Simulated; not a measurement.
**MgWOF4: energies, forces and stress near the listed structure**

Aim: see how energy, forces, stress and gap of MgWOF4 answer to swapped elements. Nothing is relaxed unless a step says so.

Program: an electronic-structure code. Level of theory: DFT PBEsol, scalar-relativistic, plane waves, PAW. These are calculated values, not measurements.

**1. The starting structure**

It takes space group C2 (No. 5, monoclinic). The conventional cell has a = 10.408 Å, b = 3.898 Å, c = 7.350 Å, α = 90.00°, β = 134.90°, γ = 90.00°. Around Mg (site symmetry 2) lie 4 F at 1.90 Å. W (site symmetry 2) is surrounded by 2 O at 1.95 Å and 4 F at 2.10 Å. O (site symmetry 2) has 2 W at 1.95 Å as nearest neighbours. F (site symmetry 1) has 1 Mg at 1.90 Å and 1 W at 2.10 Å as nearest neighbours.

Cell or atoms stand a little off a more symmetric structure (I-4 at a tolerance of 0.3 Å), so results at this geometry aren't those of that ideal crystal.

As a file:

```cif
data_structure
_symmetry_space_group_name_H-M 'C2'
_symmetry_Int_Tables_number 5
_cell_length_a 10.4075
_cell_length_b 3.8980
_cell_length_c 7.3501
_cell_angle_alpha 90.000
_cell_angle_beta 134.895
_cell_angle_gamma 90.000
_cell_volume 211.23
loop_
_atom_site_label
_atom_site_type_symbol
_atom_site_symmetry_multiplicity
_atom_site_Wyckoff_symbol
_atom_site_fract_x
_atom_site_fract_y
_atom_site_fract_z
_atom_site_occupancy
Mg1 Mg 2 b 0.00000 0.31303 0.50000 1
W1 W 2 a 0.00000 0.06019 0.00000 1
O1 O 2 a 0.00000 0.55988 0.00000 1
F1 F 4 c 0.78216 0.56395 0.31658 1
F2 F 4 c 0.96559 0.05828 0.24862 1
```

The structure comes from the Materials Project (structure only).

**2. Quick check of gap, pressure and forces**

input.yaml

```yaml
crystal:
  lattice:
    - [5.2037682735, -1.949014, 0.0]
    - [5.2037682735, 1.949014, 0.0]
    - [-5.1877709905, 0.0, 5.2067849906]
  atoms:
    - { symbol: Mg, position: [0.686965, 0.313035, 0.5] }
    - { symbol: W, position: [0.939814, 0.060186, 0.0], spin: 1.0 }
    - { symbol: O, position: [0.440117, 0.559883, 0.0] }
    - { symbol: F, position: [0.21821, 0.346111, 0.316579] }
    - { symbol: F, position: [0.907306, 0.023875, 0.248622] }
    - { symbol: F, position: [0.976125, 0.092694, 0.751378] }
    - { symbol: F, position: [0.653889, 0.78179, 0.683421] }
basis:
  ecutwfc: 420
kpoints:
  mp_grid: { grid: [6, 6, 4] }
hamiltonian:
  xc: pbesol
scf:
  occupations: { method: gaussian, width: 0.1 }
  lower_state_search: "off"
output:
  forces: true
  stress: true
  eigenvalues: true
  populations: true
magnetization:
  spin_polarized: true
```

On the command line:

```sh
$ dft run input.yaml --threads 1 --pin off --max-ram 2560MiB --backend cpu --events-out ev --progress --plain --runs-dir out
```

Log, cut to the lines that bear on the results:

```text
Warning: RAYON_NUM_THREADS=1 ignored (pool sized by the plan → 1); use --threads N
[...]
Pseudopotentials: kind: paw
Pseudopotential: Mg, paw, valence charge 10, recommended cutoff 420 eV (normal), Mg.paw
Pseudopotential: W, paw, valence charge 14, recommended cutoff 420 eV (normal), W.paw
Pseudopotential: O, paw, valence charge 6, recommended cutoff 420 eV (normal), O.paw
Pseudopotential: F, paw, valence charge 7, recommended cutoff 420 eV (normal), F.paw
Functional definition: PBEsol
[...]
Crystal: 7 atoms, lattice volume = 105.617 Å³
Basis set: ecut = 420 eV, 2079 PW (Γ), exchange–correlation on 80×80×100 points (8 copies of the dense FFT grid, shifted against one another)
Bands: 37, of which v1, the nominal top of the filled ones, is band 29 counted from 1 (28 counted from 0)
Symmetry: 2 space group operations
Space group: C2 (ITA 5), of the structure as read, at distance tolerance 4.7e-5 Å
Magnetic group: BNS 5.13 (UNI 20), of the structure as read, at distance tolerance 4.7e-5 Å
k-points: 47 of 144 (time reversal used)
[...]
Starting moments: Σ|m| = 1 μB on 1 of 7 sites
[...]
SCF iter   1: F=—  HF=-15939.516607 eV  |F-HF|=—  |Δ(HF+E_count)|=         —  Δρ=6.80e-2 (↑6.28e-2 ↓6.80e-2)  dr2=1.70e1  dr2_m=3.19e-1  M=0.057 μB ∫|m|=0.216 μB  β_m=0.30  ethr=3.10e-3  ⟨swp⟩=5.9  Hψ=14338  notcnv=0  defer=11
[...]
SCF iter  14: F=-15935.542658 eV  HF=-15935.542658 eV  |F-HF|=7.50e-9  |Δ(HF+E_count)|=   1.98e-7  Δρ=2.40e-6 (↑2.40e-6 ↓2.17e-6)  dr2=4.72e-8  dr2_m=9.87e-10  M=2.000 μB ∫|m|=2.112 μB  ethr=1.72e-10  ⟨swp⟩=10.9  Hψ=15479  notcnv=0
[...]
SCF converged after 14 iterations
Magnetization: 2.0000 μB (30.0000 up, 28.0000 down)
Absolute magnetization: 2.1164 μB (∫|ρ↑−ρ↓|, with the PAW one-centre terms)
Spin contamination: 0.0113 ħ² per cell (⟨S²⟩ above its minimum at these occupations)
[...]
Free energy (F): -15935.542658 eV
[...]
E sigma→0 (E₀):  -15935.542657 eV
Entropy (-TS):   -0.000002 eV (-0.000 meV/atom)
Fermi energy:    6.260442 eV
[...]
--- Forces (eV/Å), atoms counted from 1 ---
  atom   1  Mg    -0.00000000     0.01690627     0.00000000
  atom   2  W     -0.00000000     0.00612837     0.00000000
  atom   3  O     -0.00000000     0.02649330    -0.00000000
  atom   4  F     -0.45159456    -0.02803788    -0.62513562
  atom   5  F      0.63192630     0.00327795    -0.45734780
  atom   6  F     -0.63192630     0.00327795     0.45734780
  atom   7  F      0.45159456    -0.02803788     0.62513562
[...]
--- Stress (GPa, compression-positive) ---
       -6.557128       0.000000      -0.063127
        0.000000      -9.274115      -0.000000
       -0.063120      -0.000000      -6.567529
  P = ⅓ Tr σ = -7.4663 GPa (-74.663 kbar)
--- Band table (eV; the first three rows and the last of 94) ---
[...]
--- Löwdin populations: 7 sites ---
  site symbol       q [e]    m [muB]
     0     Mg      8.3107     0.0042
     1      W     12.3637     1.8562
     2      O      6.6462    -0.0332
     3      F      7.6091     0.0322
     4      F      7.6092     0.0321
     5      F      7.6092     0.0321
     6      F      7.6091     0.0322
  spilling = 0.004186 (of n_electrons = 58.000000)
```

It took 100 s on 1 thread of Intel Xeon at 2.50GHz (Skylake/Cascade Lake), shared host; peak memory 0.57 GiB.

By site:

| atom | moment in the atom's sphere (μB) | Löwdin electrons |
| --- | --- | --- |
| Mg1 | 0.00 | 8.31 |
| W2 | 0.89 | 12.36 |
| O3 | -0.03 | 6.65 |
| F4 | 0.03 | 7.61 |
| F5 | 0.03 | 7.61 |
| F6 | 0.03 | 7.61 |
| F7 | 0.03 | 7.61 |

The Löwdin counts miss 0.24 of the 58 electrons, which the atomic orbitals do not span, so they are no charges.

From the probe: pressure -7.5 GPa, largest force 0.78 eV/Å, gap on this mesh none (metal). By this gap the next run takes a mesh of 10×10×8.

**3. The listed cell as it stands**

Edit input.yaml of step 2 so:

```diff
@@ -7,3 +7,3 @@
     - { symbol: Mg, position: [0.686965, 0.313035, 0.5] }
-    - { symbol: W, position: [0.939814, 0.060186, 0.0], spin: 1.0 }
+    - { symbol: W, position: [0.939814, 0.060186, 0.0], spin: 0.98 }
     - { symbol: O, position: [0.440117, 0.559883, 0.0] }
@@ -16,3 +16,3 @@
 kpoints:
-  mp_grid: { grid: [6, 6, 4] }
+  mp_grid: { grid: [10, 10, 8] }
 hamiltonian:
@@ -21,3 +21,2 @@
   occupations: { method: gaussian, width: 0.1 }
-  lower_state_search: "off"
 output:
```

On the command line:

```sh
$ dft run input.yaml --threads 1 --pin off --max-ram 2560MiB --backend cpu --events-out ev --progress --plain --runs-dir out
```

Log, cut to the lines that bear on the results:

```text
Warning: RAYON_NUM_THREADS=1 ignored (pool sized by the plan → 1); use --threads N
[...]
[... 6 set-up lines as earlier in the session ...]
[...]
Crystal: 7 atoms, lattice volume = 105.617 Å³
Basis set: ecut = 420 eV, 2079 PW (Γ), exchange–correlation on 80×80×100 points (8 copies of the dense FFT grid, shifted against one another)
Bands: 37, of which v1, the nominal top of the filled ones, is band 29 counted from 1 (28 counted from 0)
[... 2 set-up lines as earlier in the session ...]
[...]
  atom   1  Mg    -0.00000000     0.01690700     0.00000000
  atom   2  W     -0.00000000     0.00609427     0.00000000
  atom   3  O     -0.00000000     0.02654136    -0.00000000
  atom   4  F     -0.45296050    -0.02802000    -0.62680606
  atom   5  F      0.63351123     0.00325106    -0.45863917
  atom   6  F     -0.63351123     0.00325106     0.45863917
  atom   7  F      0.45296050    -0.02802000     0.62680606
[...]
--- Stress (GPa, compression-positive) ---
       -6.568656       0.000000      -0.063343
        0.000000      -9.110872      -0.000000
       -0.063336      -0.000000      -6.578969
  P = ⅓ Tr σ = -7.4195 GPa (-74.195 kbar)
--- Band table (eV; the first three rows and the last of 454) ---
[...]
--- Löwdin populations: 7 sites ---
  site symbol       q [e]    m [muB]
     0     Mg      8.3108     0.0043
     1      W     12.3627     1.8500
     2      O      6.6471    -0.0299
     3      F      7.6091     0.0320
     4      F      7.6091     0.0319
     5      F      7.6091     0.0319
     6      F      7.6091     0.0320
  spilling = 0.004192 (of n_electrons = 58.000000)
```

It took 8.6 min on 1 thread of Intel Xeon at 2.50GHz (Skylake/Cascade Lake), shared host; peak memory 1.3 GiB.

Per atom:

| atom | moment in the atom's sphere (μB) | Löwdin electrons |
| --- | --- | --- |
| Mg1 | 0.00 | 8.31 |
| W2 | 0.89 | 12.36 |
| O3 | -0.02 | 6.65 |
| F4 | 0.03 | 7.61 |
| F5 | 0.03 | 7.61 |
| F6 | 0.03 | 7.61 |
| F7 | 0.03 | 7.61 |

The Löwdin counts miss 0.24 of the 58 electrons, which the atomic orbitals do not span, so they are no charges.

[end of part 1 of 2]
